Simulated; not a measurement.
# Zr: response to a displaced atom

Zr is deformed so: atom 2 (Zr) moved by (0.069, 0.069, 0.069) Å. What stress and forces result, by LAPW, PAW and all-electron datasets made for the crystal?

Method: DFT PBE, scalar-relativistic.

### 1 The starting structure

The structure is hexagonal, space group P6_3/mmc (No. 194). The conventional cell has a = 3.232 Å, b = 3.232 Å, c = 5.147 Å, α = 90.00°, β = 90.00°, γ = 120.00°. Around Zr (site symmetry -6m2) lie 12 Zr at 3.18 to 3.23 Å.

Coordinates:

```cif
data_structure
_symmetry_space_group_name_H-M 'P6_3/mmc'
_symmetry_Int_Tables_number 194
_cell_length_a 3.2320
_cell_length_b 3.2320
_cell_length_c 5.1470
_cell_angle_alpha 90.000
_cell_angle_beta 90.000
_cell_angle_gamma 120.000
_cell_volume 46.56
loop_
_atom_site_label
_atom_site_type_symbol
_atom_site_symmetry_multiplicity
_atom_site_Wyckoff_symbol
_atom_site_fract_x
_atom_site_fract_y
_atom_site_fract_z
_atom_site_occupancy
Zr1 Zr 2 c 0.33333 0.66667 0.25000 1
```

The file gives the conventional cell by its symmetry; the runs use the cell typed in the input.

Atoms are numbered in the order of the input: Zr1, Zr2.

### 2 The deformed structure

Space group P6_3/mmc before, P-1 after.

### 3 LAPW, all electrons

The input, input.yaml:

```yaml
crystal:
  lattice:
    - [3.2319982225, 0.0, 0.0]
    - [-1.6159991112, 2.7989925656, 0.0]
    - [0.0, 0.0, 5.147]
  atoms:
    - { symbol: Zr, position: [0.3333333333, 0.6666666667, 0.25] }
    - { symbol: Zr, position: [0.7004791795, 0.3580858106, 0.7634606567] }
kpoints:
  mp_grid: { grid: [13, 13, 7] }
scf:
  occupations: { method: fermi_dirac, width: 0.08 }
hamiltonian:
  xc: pbe
  pseudopotentials: { kind: all_electron, lapw: { basis_error: 0.001 } }
output:
  forces: true
  stress: true
  eigenvalues: true
```

What it wrote (excerpt; [...] marks lines left out):

```text
LAPW: plane waves up to 6.977 Å⁻¹, error target 1.0e-3 eV per atom; small_component_spin mean_spin; Zr in spheres of 1.534 Å, 22 of its electrons in bands, Dirac shells []
[...]
Pseudopotentials: kind: all_electron
Pseudopotential: Zr, LAPW, valence charge 22, Koelling and Harmon's equation, gaussian nucleus
Functional definition: PBE
[...]
Crystal: 2 atoms, lattice volume = 46.562 Å³
Basis set: ecut = 185.44464191640347 eV, 263 PW (Γ), exchange–correlation at level 2
Bands: 27, of which v1, the nominal top of the filled ones, is band 22 counted from 1 (21 counted from 0)
Symmetry: 2 space group operations
Space group: P-1 (ITA 2), of the structure as read, at distance tolerance 3.6e-5 Å
k-points: 592 of 1183
[...]
SCF iter   1: F=—  HF=-195854.409616 eV  |F-HF|=—  |Δ(HF+E_count)|=         —  Δρ=2.07e-2  dr2=2.34e-1  ethr=5.29e-4  ⟨swp⟩=2.4  Hψ=104568  notcnv=0
[...]
the basis was enlarged: its passes take 298.2 KiB over the memory plan, 1 of 1 planned eigensolver slots
[...]
SCF iter   8: F=-195854.229855 eV  HF=-195854.229855 eV  |F-HF|=6.36e-8  |Δ(HF+E_count)|=   3.96e-8  Δρ=1.14e-5  dr2=9.06e-8  ethr=9.93e-10  ⟨swp⟩=2.4  Hψ=50183  notcnv=0
[...]
SCF converged after 8 iterations
Free energy (F): -195854.229855 eV
[...]
E sigma→0 (E₀):  -195854.207870 eV
Entropy (-TS):   -0.043970 eV (-21.985 meV/atom)
Fermi energy:    15.755957 eV
[...]
--- Forces (eV/Å), atoms counted from 1 ---
  atom   1  Zr     0.06103146     0.05797192     0.29169741
  atom   2  Zr    -0.06103146    -0.05797192    -0.29169741
[...]
--- Stress (GPa, compression-positive) ---
        0.821285       0.527374       0.040543
        0.527374      -0.147781       0.030012
        0.040543       0.030012       1.245525
  P = ⅓ Tr σ = 0.6397 GPa (6.397 kbar)
--- Band table (eV; the first three rows and the last of 592) ---
[...]
```

It took 3 min on 1 thread, shared host.

This run gives: pressure 0.64 GPa; no gap; largest force 0.304 eV/Å.

### 4 PAW with frozen cores

input.yaml, as its differences from that of step 3:

```diff
@@ -14,3 +14,3 @@
   xc: pbe
-  pseudopotentials: { kind: all_electron, lapw: { basis_error: 0.001 } }
+  pseudopotentials: { kind: paw }
 output:
@@ -19 +19,2 @@
   eigenvalues: true
+  efg: { contact_densities: true }
```

What it wrote (excerpt; [...] marks lines left out):

```text
Zr: output.efg is read without spin–orbit coupling, which moves field gradients at and beside such atoms by some per cent and up to a factor of two; PAW files take it under magnetization.noncollinear and magnetization.spin_orbit
[...]
Pseudopotentials: kind: paw
Pseudopotential: Zr, paw, valence charge 12, recommended cutoff 420 eV (normal)
[... 1 set-up line as earlier in the session ...]
[...]
Crystal: 2 atoms, lattice volume = 46.562 Å³
Basis set: ecut = 420 eV, 929 PW (Γ), exchange–correlation on 48×48×72 points (8 copies of the dense FFT grid, shifted against one another)
Bands: 16, of which v1, the nominal top of the filled ones, is band 12 counted from 1 (11 counted from 0)
[... 2 set-up lines as earlier in the session ...]
k-points: 592 of 1183
[...]
  atom   1  Zr     0.06096106     0.05789981     0.29166891
  atom   2  Zr    -0.06096106    -0.05789981    -0.29166891
[...]
--- Stress (GPa, compression-positive) ---
        0.797984       0.527071       0.040584
        0.527071      -0.170281       0.030047
        0.040584       0.030047       1.225094
  P = ⅓ Tr σ = 0.6176 GPa (6.176 kbar)
--- PAW observables at the nuclei: V_zz in 10²¹ V/m², potentials from the cell's mean, atoms counted from 1 ---
  atom   1  Zr V_zz =    +4.308043   η = 0.2556   by run symmetry: allowed
            electrostatic potential = -5928.250948 V   contact ρ = 490537.707948 e/Å³
  atom   2  Zr V_zz =    +4.308043   η = 0.2556   by run symmetry: allowed
            electrostatic potential = -5928.250948 V   contact ρ = 490537.707948 e/Å³
--- Band table (eV; the first three rows and the last of 592) ---
  k-point 0: bands = ["-34.8173", "-34.6579", "-13.3528", "-12.4963", "-12.4613", "-12.3477", "-12.3313", "-12.3216", "8.3615", "10.9724", "14.8123", "14.8624", "14.9117", "15.2880", "15.4590", "15.6355"]
[...]
```

It took 36 s on 1 thread, shared host.

Read from it: pressure 0.62 GPa; no gap; largest force 0.304 eV/Å; Vzz Zr1 4.31 (η = 0.26) (10²¹ V/m²).

### 5 Datasets made for this crystal

input.yaml, as its differences from that of step 4:

```diff
@@ -14,3 +14,3 @@
   xc: pbe
-  pseudopotentials: { kind: paw }
+  pseudopotentials: { kind: all_electron, datasets: crystal }
 output:
```

What it wrote (excerpt; [...] marks lines left out):

```text
[...]
band count auto-derived: 21 (N_el = 24.0; filled up to band 12; 16 by the electrons, moments and atoms)
Zr: output.efg is read without spin–orbit coupling, which moves field gradients at and beside such atoms by some per cent and up to a factor of two; PAW files take it under magnetization.noncollinear and magnetization.spin_orbit
[...]
[... 1 set-up line as earlier in the session ...]
Pseudopotential: Zr, paw, valence charge 12, recommended cutoff 240 eV (normal), Koelling and Harmon's equation, gaussian nucleus
[... 1 set-up line as earlier in the session ...]
[...]
Crystal: 2 atoms, lattice volume = 46.562 Å³
Basis set: ecut = 240 eV, 391 PW (Γ), exchange–correlation on 36×36×54 points (8 copies of the dense FFT grid, shifted against one another)
Bands: 21, of which v1, the nominal top of the filled ones, is band 12 counted from 1 (11 counted from 0)
[... 1 set-up line as earlier in the session ...]
[...]
  atom   1  Zr     0.06106280     0.05799879     0.29200313
  atom   2  Zr    -0.06106280    -0.05799879    -0.29200313
[...]
--- Stress (GPa, compression-positive) ---
        0.820959       0.527401       0.040631
        0.527401      -0.148153       0.030096
        0.040631       0.030096       1.245363
  P = ⅓ Tr σ = 0.6394 GPa (6.394 kbar)
--- PAW observables at the nuclei: V_zz in 10²¹ V/m², potentials from the cell's mean, atoms counted from 1 ---
  atom   1  Zr V_zz =    +4.292626   η = 0.2540   by run symmetry: allowed
            electrostatic potential = -5928.240097 V   contact ρ = 490604.508673 e/Å³
  atom   2  Zr V_zz =    +4.292626   η = 0.2540   by run symmetry: allowed
            electrostatic potential = -5928.240097 V   contact ρ = 490604.508673 e/Å³
--- Band table (eV; the first three rows and the last of 592) ---
  k-point 0: bands = ["-33.0511", "-32.8917", "-11.5863", "-10.7306", "-10.6957", "-10.5822", "-10.5650", "-10.5558", "10.1280", "12.7395", "16.5787", "16.6290", "16.6781", "17.0540", "17.2254", "17.4020", "17.7692", "18.1524", "19.9454"]
[...]
```

Wall time 1.9 min (1 thread, shared host).

Result: pressure 0.64 GPa; no gap; largest force 0.304 eV/Å; Vzz Zr1 4.29 (η = 0.25) (10²¹ V/m²).

### 6 Side by side

Stress (GPa, compression positive):

```tsv
method	xx	yy	zz	yz	xz	xy
LAPW	0.82	-0.15	1.25	0.03	0.04	0.53
PAW	0.80	-0.17	1.23	0.03	0.04	0.53
crystal datasets	0.82	-0.15	1.25	0.03	0.04	0.53
```

Forces (eV/Å):

```tsv
atom	LAPW x	LAPW y	LAPW z	PAW x	PAW y	PAW z	crystal datasets x	crystal datasets y	crystal datasets z
Zr1	0.061	0.058	0.292	0.061	0.058	0.292	0.061	0.058	0.292
Zr2	-0.061	-0.058	-0.292	-0.061	-0.058	-0.292	-0.061	-0.058	-0.292
```

| method | pressure (GPa) | largest force (eV/Å) | Vzz Zr1 (10²¹ V/m²) | SCF cycles, all passes | time |
| --- | --- | --- | --- | --- | --- |
| LAPW | 0.64 | 0.304 | – | 8 | 3 min |
| PAW | 0.62 | 0.304 | 4.31 | 6 | 36 s |
| crystal datasets | 0.64 | 0.304 | 4.29 | 8 | 1.9 min |

### 7 Outcome

| quantity | value |
| --- | --- |
| pressure | LAPW 0.64, PAW 0.62, crystal datasets 0.64 GPa |
| largest shear or deviatoric stress (LAPW) | 0.79 GPa |
| force on Zr2 along the move | -0.237 eV/Å |

What this shows: No run of the undeformed cell stands beside it, so the pressure holds what the given cell had before the change. PAW: stress within 0.02 GPa of LAPW, forces within 1 meV/Å. Crystal datasets: stress within 0.01 GPa of LAPW, forces within 1 meV/Å.
